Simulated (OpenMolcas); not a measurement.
# At³⁺: CASSCF and CASPT2 terms and fine-structure levels, part 3 of 4

Aim: the low terms and levels of At³⁺, with their order and spacing, then second-order correlation under several settings.

OpenMolcas 26.06; ANO-RCC-VTZP, DKH3, active space 4 electrons in 8 orbitals (6s 6p 7s 7p), orbitals: per spin and parity. The steps go on from the part before.

**11. CASPT2: IPEA 0.3, imaginary shift 0.25 (closed shells correlated: 5d)**

File a.inp:

```
>>> COPY JOB001 $Project.JobIph
&CASPT2
Multistate=3 1 2 3
Frozen=15 19
IPEA=0.3
Imaginary=0.25
MaxIter=60
WThr=0.0 0.3 0.05
PrWF=0.5
NoMix
>>> COPY JOB002 $Project.JobIph
&CASPT2
Multistate=6 1 2 3 4 5 6
Frozen=15 19
IPEA=0.3
Imaginary=0.25
MaxIter=60
WThr=0.0 0.3 0.05
PrWF=0.5
NoMix
>>> COPY JOB003 $Project.JobIph
&CASPT2
Multistate=1 1
Frozen=15 19
IPEA=0.3
Imaginary=0.25
MaxIter=60
WThr=0.0 0.3 0.05
PrWF=0.5
NoMix
>>> COPY JOB004 $Project.JobIph
&CASPT2
Multistate=8 1 2 3 4 5 6 7 8
Frozen=15 19
IPEA=0.3
Imaginary=0.25
MaxIter=60
WThr=0.0 0.3 0.05
PrWF=0.5
NoMix
>>> COPY JOB005 $Project.JobIph
&CASPT2
Multistate=8 1 2 3 4 5 6 7 8
Frozen=15 19
IPEA=0.3
Imaginary=0.25
MaxIter=60
WThr=0.0 0.3 0.05
PrWF=0.5
NoMix
```

The program printed:

```text
Orbital specifications:
      -----------------------

      Symmetry species                           1   2
                                                ag  au
      Frozen orbitals                           15  19
      Inactive orbitals                          5   0
      Active orbitals                            2   6
      Secondary orbitals                        29  17
      Deleted orbitals                           0   0
      Number of basis functions                 51  42
Type of calculation                        MS-CASPT2
      Fock operator                              state-specific
      IPEA shift                                 0.30
      Real shift                                 0.00
      Imaginary shift                            0.25
      The input orbitals will be transformed to quasi-canonical
Reference energy:      -22874.5340807793
      E2 (Non-variational):      -0.4635114320
      Shift correction:          -0.0011300347
      E2 (Variational):          -0.4646414666
      Total energy:          -22874.9987222459
      Residual norm:              0.0000004067
      Reference weight:           0.92724
      Contributions to the CASPT2 correlation energy
      Active & Virtual Only:         -0.0327993880
      One Inactive Excited:          -0.1465133309
      Two Inactive Excited:          -0.2841987130
Reference energy:      -22874.5340807793
      E2 (Non-variational):      -0.4635114193
      Shift correction:          -0.0011300339
      E2 (Variational):          -0.4646414532
      Total energy:          -22874.9987222324
      Residual norm:              0.0000004067
      Reference weight:           0.92724
      Contributions to the CASPT2 correlation energy
      Active & Virtual Only:         -0.0327993753
      One Inactive Excited:          -0.1465133310
      Two Inactive Excited:          -0.2841987130
::    CASPT2 Root  1     Total energy: -22874.99872225
::    CASPT2 Root  2     Total energy: -22874.99872223
::    CASPT2 Root  3     Total energy: -22874.99869951
::    MS-CASPT2 Root  1     Total energy: -22874.99872225
::    MS-CASPT2 Root  2     Total energy: -22874.99872223
::    MS-CASPT2 Root  3     Total energy: -22874.99869951
Orbital specifications:
      -----------------------

      Symmetry species                           1   2
                                                ag  au
      Frozen orbitals                           15  19
      Inactive orbitals                          5   0
      Active orbitals                            2   6
      Secondary orbitals                        29  17
      Deleted orbitals                           0   0
      Number of basis functions                 51  42
Type of calculation                        MS-CASPT2
      Fock operator                              state-specific
      IPEA shift                                 0.30
      Real shift                                 0.00
      Imaginary shift                            0.25
      The input orbitals will be transformed to quasi-canonical
Reference energy:      -22874.4822900721
      E2 (Non-variational):      -0.4762506496
      Shift correction:          -0.0015814648
      E2 (Variational):          -0.4778321144
      Total energy:          -22874.9601221865
      Residual norm:              0.0000009704
      Reference weight:           0.91969
      Contributions to the CASPT2 correlation energy
      Active & Virtual Only:         -0.0445701050
      One Inactive Excited:          -0.1474773065
      Two Inactive Excited:          -0.2842032381
Reference energy:      -22874.4822900711
      E2 (Non-variational):      -0.4759770478
      Shift correction:          -0.0015594447
      E2 (Variational):          -0.4775364925
      Total energy:          -22874.9598265636
      Residual norm:              0.0000009057
      Reference weight:           0.91998
      Contributions to the CASPT2 correlation energy
      Active & Virtual Only:         -0.0443004024
      One Inactive Excited:          -0.1474692610
      Two Inactive Excited:          -0.2842073844
::    CASPT2 Root  1     Total energy: -22874.96012219
::    CASPT2 Root  2     Total energy: -22874.95982656
::    CASPT2 Root  3     Total energy: -22874.95982658
::    CASPT2 Root  4     Total energy: -22874.95980145
::    CASPT2 Root  5     Total energy: -22874.95979309
::    CASPT2 Root  6     Total energy: -22874.88998975
::    MS-CASPT2 Root  1     Total energy: -22874.96013544
::    MS-CASPT2 Root  2     Total energy: -22874.95982748
::    MS-CASPT2 Root  3     Total energy: -22874.95982655
::    MS-CASPT2 Root  4     Total energy: -22874.95980104
::    MS-CASPT2 Root  5     Total energy: -22874.95979257
::    MS-CASPT2 Root  6     Total energy: -22874.88997654
Orbital specifications:
      -----------------------

      Symmetry species                           1   2
                                                ag  au
      Frozen orbitals                           15  19
      Inactive orbitals                          5   0
      Active orbitals                            2   6
      Secondary orbitals                        29  17
      Deleted orbitals                           0   0
      Number of basis functions                 51  42
Type of calculation                        SS-CASPT2
      Fock operator                              state-specific
      IPEA shift                                 0.30
      Real shift                                 0.00
      Imaginary shift                            0.25
      The input orbitals will be transformed to quasi-canonical
Reference energy:      -22874.1622215699
      E2 (Non-variational):      -0.4122771617
      Shift correction:          -0.0008375497
      E2 (Variational):          -0.4131147113
      Total energy:          -22874.5753362813
      Residual norm:              0.0000003832
      Reference weight:           0.93910
      Contributions to the CASPT2 correlation energy
      Active & Virtual Only:         -0.0144295562
      One Inactive Excited:          -0.1133998592
      Two Inactive Excited:          -0.2844477463
::    CASPT2 Root  1     Total energy: -22874.57533628
Orbital specifications:
      -----------------------

      Symmetry species                           1   2
                                                ag  au
      Frozen orbitals                           15  19
      Inactive orbitals                          5   0
      Active orbitals                            2   6
      Secondary orbitals                        29  17
      Deleted orbitals                           0   0
      Number of basis functions                 51  42
Type of calculation                        MS-CASPT2
      Fock operator                              state-specific
      IPEA shift                                 0.30
      Real shift                                 0.00
      Imaginary shift                            0.25
      The input orbitals will be transformed to quasi-canonical
Reference energy:      -22873.9943063888
      E2 (Non-variational):      -0.4808622280
      Shift correction:          -0.0115697006
      E2 (Variational):          -0.4924319286
      Total energy:          -22874.4867383174
      Residual norm:              0.0000004716
      Reference weight:           0.89042
      Contributions to the CASPT2 correlation energy
      Active & Virtual Only:         -0.0593242074
      One Inactive Excited:          -0.1371496606
      Two Inactive Excited:          -0.2843883600
Reference energy:      -22873.9943063888
      E2 (Non-variational):      -0.4810977431
      Shift correction:          -0.0118443704
      E2 (Variational):          -0.4929421135
      Total energy:          -22874.4872485023
      Residual norm:              0.0000005309
      Reference weight:           0.89024
      Contributions to the CASPT2 correlation energy
      Active & Virtual Only:         -0.0595832278
      One Inactive Excited:          -0.1371262787
      Two Inactive Excited:          -0.2843882366
::    CASPT2 Root  1     Total energy: -22874.48673832
::    CASPT2 Root  2     Total energy: -22874.48724850
::    CASPT2 Root  3     Total energy: -22874.48741376
::    CASPT2 Root  4     Total energy: -22874.48715518
::    CASPT2 Root  5     Total energy: -22874.48688304
::    CASPT2 Root  6     Total energy: -22874.42394455
::    CASPT2 Root  7     Total energy: -22874.42409107
::    CASPT2 Root  8     Total energy: -22874.42394666
::    MS-CASPT2 Root  1     Total energy: -22874.48757571
::    MS-CASPT2 Root  2     Total energy: -22874.48742194
::    MS-CASPT2 Root  3     Total energy: -22874.48711376
::    MS-CASPT2 Root  4     Total energy: -22874.48679517
::    MS-CASPT2 Root  5     Total energy: -22874.48653223
::    MS-CASPT2 Root  6     Total energy: -22874.42409107
::    MS-CASPT2 Root  7     Total energy: -22874.42394666
::    MS-CASPT2 Root  8     Total energy: -22874.42394455
Orbital specifications:
      -----------------------

      Symmetry species                           1   2
                                                ag  au
      Frozen orbitals                           15  19
      Inactive orbitals                          5   0
      Active orbitals                            2   6
      Secondary orbitals                        29  17
      Deleted orbitals                           0   0
      Number of basis functions                 51  42
Type of calculation                        MS-CASPT2
      Fock operator                              state-specific
      IPEA shift                                 0.30
      Real shift                                 0.00
      Imaginary shift                            0.25
      The input orbitals will be transformed to quasi-canonical
Reference energy:      -22873.8979379531
      E2 (Non-variational):      -0.4602882483
      Shift correction:          -0.0042193600
      E2 (Variational):          -0.4645076083
      Total energy:          -22874.3624455614
      Residual norm:              0.0000002441
      Reference weight:           0.91962
      Contributions to the CASPT2 correlation energy
      Active & Virtual Only:         -0.0330999278
      One Inactive Excited:          -0.1425737634
      Two Inactive Excited:          -0.2846145570
Reference energy:      -22873.8979379503
      E2 (Non-variational):      -0.4602882491
      Shift correction:          -0.0042193541
      E2 (Variational):          -0.4645076032
      Total energy:          -22874.3624455535
      Residual norm:              0.0000002441
      Reference weight:           0.91962
      Contributions to the CASPT2 correlation energy
      Active & Virtual Only:         -0.0330999228
      One Inactive Excited:          -0.1425737693
      Two Inactive Excited:          -0.2846145570
::    CASPT2 Root  1     Total energy: -22874.36244556
::    CASPT2 Root  2     Total energy: -22874.36244555
::    CASPT2 Root  3     Total energy: -22874.36242404
::    CASPT2 Root  4     Total energy: -22874.37827515
::    CASPT2 Root  5     Total energy: -22874.37988277
::    CASPT2 Root  6     Total energy: -22874.38027164
::    CASPT2 Root  7     Total energy: -22874.37981847
::    CASPT2 Root  8     Total energy: -22874.37971828
::    MS-CASPT2 Root  1     Total energy: -22874.38028890
::    MS-CASPT2 Root  2     Total energy: -22874.37997103
::    MS-CASPT2 Root  3     Total energy: -22874.37981868
::    MS-CASPT2 Root  4     Total energy: -22874.37963142
::    MS-CASPT2 Root  5     Total energy: -22874.37825628
::    MS-CASPT2 Root  6     Total energy: -22874.36244556
::    MS-CASPT2 Root  7     Total energy: -22874.36244555
::    MS-CASPT2 Root  8     Total energy: -22874.36242404
```

This run: 26 s of run time, 1 thread of Intel Xeon Platinum 8488C (Sapphire Rapids), shared host.

SS-CASPT2: lowest energy less the reference's lowest, -0.4646 hartree; reference weights 0.870 to 0.939. These are the single-state energies of the run (the lines without MS-).

Levels with spin-orbit coupling, from the RASSI matrix with the averaged CASPT2 term energies on its diagonal:

```tsv
Configuration	Term	J	E (eV)	g	Leading %
6s² 6p²	³P	0	0.0000		81
6s² 6p²	³P	1	2.765	1.501	100
6s² 6p²	¹D	2	3.393	1.243	52
6s² 6p²	³P	2	6.682	1.259	52
6s² 6p²	¹S	0	8.488		81
6s 6p³	⁵S°	2	14.433	1.859	76
```

(Continued in part 4 of 4.)
